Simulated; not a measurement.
# GeNH₄ (quartet): one geometry, many settings at distance Ge1–H5 along a hydrogen transfer = 1.427 Å

What do other methods and options give for GeNH₄ (quartet) at this geometry, and how long do they take?

Program: an electronic-structure code, Gaussian basis. Level of theory: the settings change from run to run. These are calculated values, not measurements.

10 further runs of the same task are left out: 1 for a mislabelled method, 7 that didn't finish, 2 set aside as unsound or not needed.

## Step 1: The geometry

The geometry derives from fragments relaxed apart (PBE0/def2-TZVP) and kept rigid, so it is no stationary point. A hydrogen atom is moved between rigid fragments. No spin-orbit coupling is included. The filled d shell of Ge may be among the frozen orbitals whatever the setting's name suggests; the logs give the count.

6 atoms, charge 0, spin multiplicity 4.

Atoms are counted from 1 here; the program's logs count them from 0.

Bond lengths: Ge1–H2 1.534 Å, Ge1–H3 1.534 Å, Ge1–H4 1.534 Å, Ge1–H5 1.427 Å. Angles: H2–Ge1–H3 109.5°, H2–Ge1–H4 109.5°, H2–Ge1–H5 109.5°, H3–Ge1–H4 109.5°, H3–Ge1–H5 109.5°, H4–Ge1–H5 109.5°.

## Step 2: HF/cc-pVDZ

File in.yaml:

```yaml
crystal:
  periodic: [false, false, false]
  atoms:
    - {symbol: Ge, position_ang: [-0.502828, 0.000000, 0.000000]}
    - {symbol: H, position_ang: [-1.014278, 1.446599, 0.000000]}
    - {symbol: H, position_ang: [-1.014278, -0.723300, 1.252792]}
    - {symbol: H, position_ang: [-1.014278, -0.723299, -1.252792]}
    - {symbol: H, position_ang: [0.924172, 0.000000, 0.000000]}
    - {symbol: N, position_ang: [2.760172, 0.000000, 0.000000]}
basis:
  gaussian: {orbitals: cc-pVDZ}
magnetization: {spin_polarized: false, initial_magnetization: 3}
hamiltonian: {xc: hf}
scf: {lower_state_search: full}
output: {forces: true, orbitals: {seedname: orbitals}}
```

Launch:

```sh
$ dft run in.yaml --threads 1 --pin off --events-out ev --progress --plain --max-ram 2393MiB
```

What it wrote:

```text
Functional definition: HF
  name "HF"
  cite "Fock, Z. Phys. 61, 126 (1930) doi:10.1007/BF01340294"
  parent pbe
  exchange = exact_x
  correlation = 0
633 factors; integrals over basis functions are off by at most 1.3e-3 eV
mean field evaluation 1: about -58013.1227 eV, gradient 1.3e1 eV
mean field evaluation 2: about -58013.1386 eV, gradient 1.3e1 eV
mean field evaluation 4: about -58014.8844 eV, gradient 1.4e0 eV
mean field evaluation 8: about -58014.9206 eV, gradient 1.9e-1 eV
mean field evaluation 16: about -57966.7543 eV, gradient 3.5e1 eV
mean field evaluation 32: about -57971.9990 eV, gradient 4.4e1 eV
mean field evaluation 64: about -58014.9209 eV, gradient 1.0e-4 eV
mean field evaluation 96: about -58014.9207 eV, gradient 1.3e-1 eV
mean field -58014.92090025 eV, -2132.0090191586 hartree, gradient 4.8e-5 eV, S^2 3.750000; 5 other end points of the search recorded, 0 dependent functions left out
the calculation of the forces begins
reference -58014.92090025 eV, -2132.0090191586 hartree; 23, 20 occupied and 38, 41 virtual orbitals, 633 factors
Total energy: -58014.92090025 eV, -2132.0090191586 hartree
Atom 0 at    -0.502828     0.000000     0.000000 Å, force    -2.477289    -0.000006     0.000000 eV/Å
Atom 1 at    -1.014278     1.446599     0.000000 Å, force    -0.092028     0.030459    -0.000000 eV/Å
Atom 2 at    -1.014278    -0.723300     1.252792 Å, force    -0.092026    -0.015227     0.026371 eV/Å
Atom 3 at    -1.014278    -0.723299    -1.252792 Å, force    -0.092026    -0.015227    -0.026371 eV/Å
Atom 4 at     0.924172     0.000000     0.000000 Å, force     1.272851    -0.000000    -0.000000 eV/Å
Atom 5 at     2.760172     0.000000     0.000000 Å, force     1.480517    -0.000000     0.000000 eV/Å
Dipole moment:     0.072221     0.000000     0.000000 e Å
```

Wall time 1.5 s (1 thread of Intel Xeon 6975P-C, shared host).

## Step 3: MP2 on UHF/cc-pVDZ

Edit in.yaml of step 2 so:

```diff
@@ -11,5 +11,3 @@
   gaussian: {orbitals: cc-pVDZ}
-magnetization: {spin_polarized: false, initial_magnetization: 3}
-hamiltonian: {xc: hf}
-scf: {lower_state_search: full}
-output: {forces: true, orbitals: {seedname: orbitals}}
+magnetization: {spin_polarized: true, initial_magnetization: 3}
+correlation: {method: mp2, electrons: outside_noble_gas}
```

Launched as before.

What it wrote:

```text
Functional definition: HF
  name "HF"
  cite "Fock, Z. Phys. 61, 126 (1930) doi:10.1007/BF01340294"
  parent pbe
  exchange = exact_x
  correlation = 0
633 factors; integrals over basis functions are off by at most 1.3e-3 eV
mean field evaluation 1: about -58013.7109 eV, gradient 9.9e0 eV
mean field evaluation 2: about -58013.7302 eV, gradient 1.0e1 eV
mean field evaluation 4: about -58014.9915 eV, gradient 8.7e-1 eV
mean field evaluation 8: about -58015.0120 eV, gradient 2.1e-4 eV
mean field -58015.01200252 eV, -2132.0123671050 hartree, gradient 6.4e-6 eV, S^2 3.756346; 0 other end points of the search recorded, 0 dependent functions left out
15 core orbitals not correlated: weight in the atoms' cores, before any rotation towards them, 0.999 or more for the frozen orbitals, at most 0.001 for the correlated occupied ones
reference -58015.01200252 eV, -2132.0123671050 hartree; 8, 5 occupied and 38, 41 virtual orbitals, 633 factors
second order -5.10317717 eV of doubles, -0.00000000 eV of singles
Total energy: -58020.11517969 eV, -2132.1999054069 hartree
```

Wall time 0.6 s (1 thread of Intel Xeon 6975P-C, shared host).

From the report: ⟨S²⟩ of the determinant 3.756 (pure quartet: 3.75).

## Step 4: CCSD(T) on ROHF/cc-pVDZ

Edit in.yaml of step 3 so:

```diff
@@ -11,3 +11,3 @@
   gaussian: {orbitals: cc-pVDZ}
-magnetization: {spin_polarized: true, initial_magnetization: 3}
-correlation: {method: mp2, electrons: outside_noble_gas}
+magnetization: {spin_polarized: false, initial_magnetization: 3}
+correlation: {method: ccsd_t, electrons: valence, diis_vectors: 1}
```

Same command.

What it wrote (excerpt; [...] marks lines left out):

```text
Functional definition: HF
  name "HF"
  cite "Fock, Z. Phys. 61, 126 (1930) doi:10.1007/BF01340294"
  parent pbe
[...]
633 factors; integrals over basis functions are off by at most 1.3e-3 eV
[...]
mean field -58014.92090025 eV, -2132.0090191586 hartree, gradient 1.8e-6 eV, S^2 3.750000; 0 other end points of the search recorded, 0 dependent functions left out
[...]
10 core orbitals not correlated: weight in the atoms' cores, before any rotation towards them, 1.000 or more for the frozen orbitals, at most 0.000 for the correlated occupied ones
reference -58014.92090025 eV, -2132.0090191586 hartree; 13, 10 occupied and 38, 41 virtual orbitals, 633 factors
second order -5.71278126 eV of doubles, -0.05739504 eV of singles
cycle   1  -6.68801797 eV  change   -9.2e-1 eV  update   6.5e-2
[...]
cycle  11  -7.01343463 eV  change    1.0e-5 eV  update   1.2e-5
perturbative correction -0.12561484 eV, -0.0046162603 hartree
Total energy: -58022.05994972 eV, -2132.2713743875 hartree
```

Wall time 2.4 s (1 thread of Intel Xeon 6975P-C, shared host).

From the report: correlation -7.1390 eV; T1 0.011; largest double amplitude 0.03.

## Step 5: NEVPT4(SD)(9,8)/STO-3G

Edit in.yaml of step 4 so:

```diff
@@ -10,4 +10,4 @@
 basis:
-  gaussian: {orbitals: cc-pVDZ}
+  gaussian: {orbitals: STO-3G}
 magnetization: {spin_polarized: false, initial_magnetization: 3}
-correlation: {method: ccsd_t, electrons: valence, diis_vectors: 1}
+correlation: {method: fic_nevpt4_sd, electrons: outside_noble_gas, active_space: {window: {electrons: 9, orbitals: 8}}}
```

Same command.

What it wrote (excerpt; [...] marks lines left out):

```text
Functional definition: HF
  name "HF"
  cite "Fock, Z. Phys. 61, 126 (1930) doi:10.1007/BF01340294"
  parent pbe
[...]
294 factors; integrals over basis functions are off by at most 3.6e-5 eV
[...]
mean field -57355.68318788 eV, -2107.7824800763 hartree, gradient 6.4e-7 eV, S^2 3.750000; 0 other end points of the search recorded, 0 dependent functions left out
reference -57355.68318788 eV, -2107.7824800763 hartree; 23, 20 occupied and 4, 7 virtual orbitals, 294 factors
state -57356.52872546 eV, -2107.8135530090 hartree
state -57356.52872546 eV, -2107.8135530090 hartree; corrected -57357.38295025 eV, -2107.8449451912 hartree
[...]
Total energy: -57357.38295025 eV, -2107.8449451912 hartree
```

Wall time 6 s (1 thread of Intel Xeon 6975P-C, shared host).

From the report: 790 determinants; active occupations 2.00, 1.98, 1.97, 1.00, 1.00, 1.00, 0.03, 0.02.

## Step 6: All runs side by side

Where basis and cores are those of an earlier UCCSDT(Q)/cc-pVDZ run (-58021.4734 eV), and the state is the same kind, the miss against it is given.

| level | correlated | functions | energy (eV) | from UCCSDT(Q) (meV) | time |
| --- | --- | --- | --- | --- | --- |
| HF/cc-pVDZ |  | 61 | -58014.9209 | 6552.5 | 1.5 s |
| MP2 on UHF/cc-pVDZ | outside noble gas | 61 | -58020.1152 | 1358.2 | 0.6 s |
| CCSD(T) on ROHF/cc-pVDZ | valence | 61 | -58022.0599 |  | 2.4 s |
| NEVPT4(SD)(9,8)/STO-3G | outside noble gas | 27 | -57357.3830 |  | 6 s |

## Step 7: Summary of results

```
quantity                        value
    runs                            4
quickest    MP2 on UHF/cc-pVDZ, 0.6 s
 slowest  NEVPT4(SD)(9,8)/STO-3G, 6 s
```

Total energies in different bases, with other cores or another treatment of relativity can't be set against each other. NEVPT4(SD)(9,8)/STO-3G took 10 times as long as MP2 on UHF/cc-pVDZ; the jobs differ in more than the method. Hartree-Fock, CASSCF and CASCI lack dynamic correlation by design.
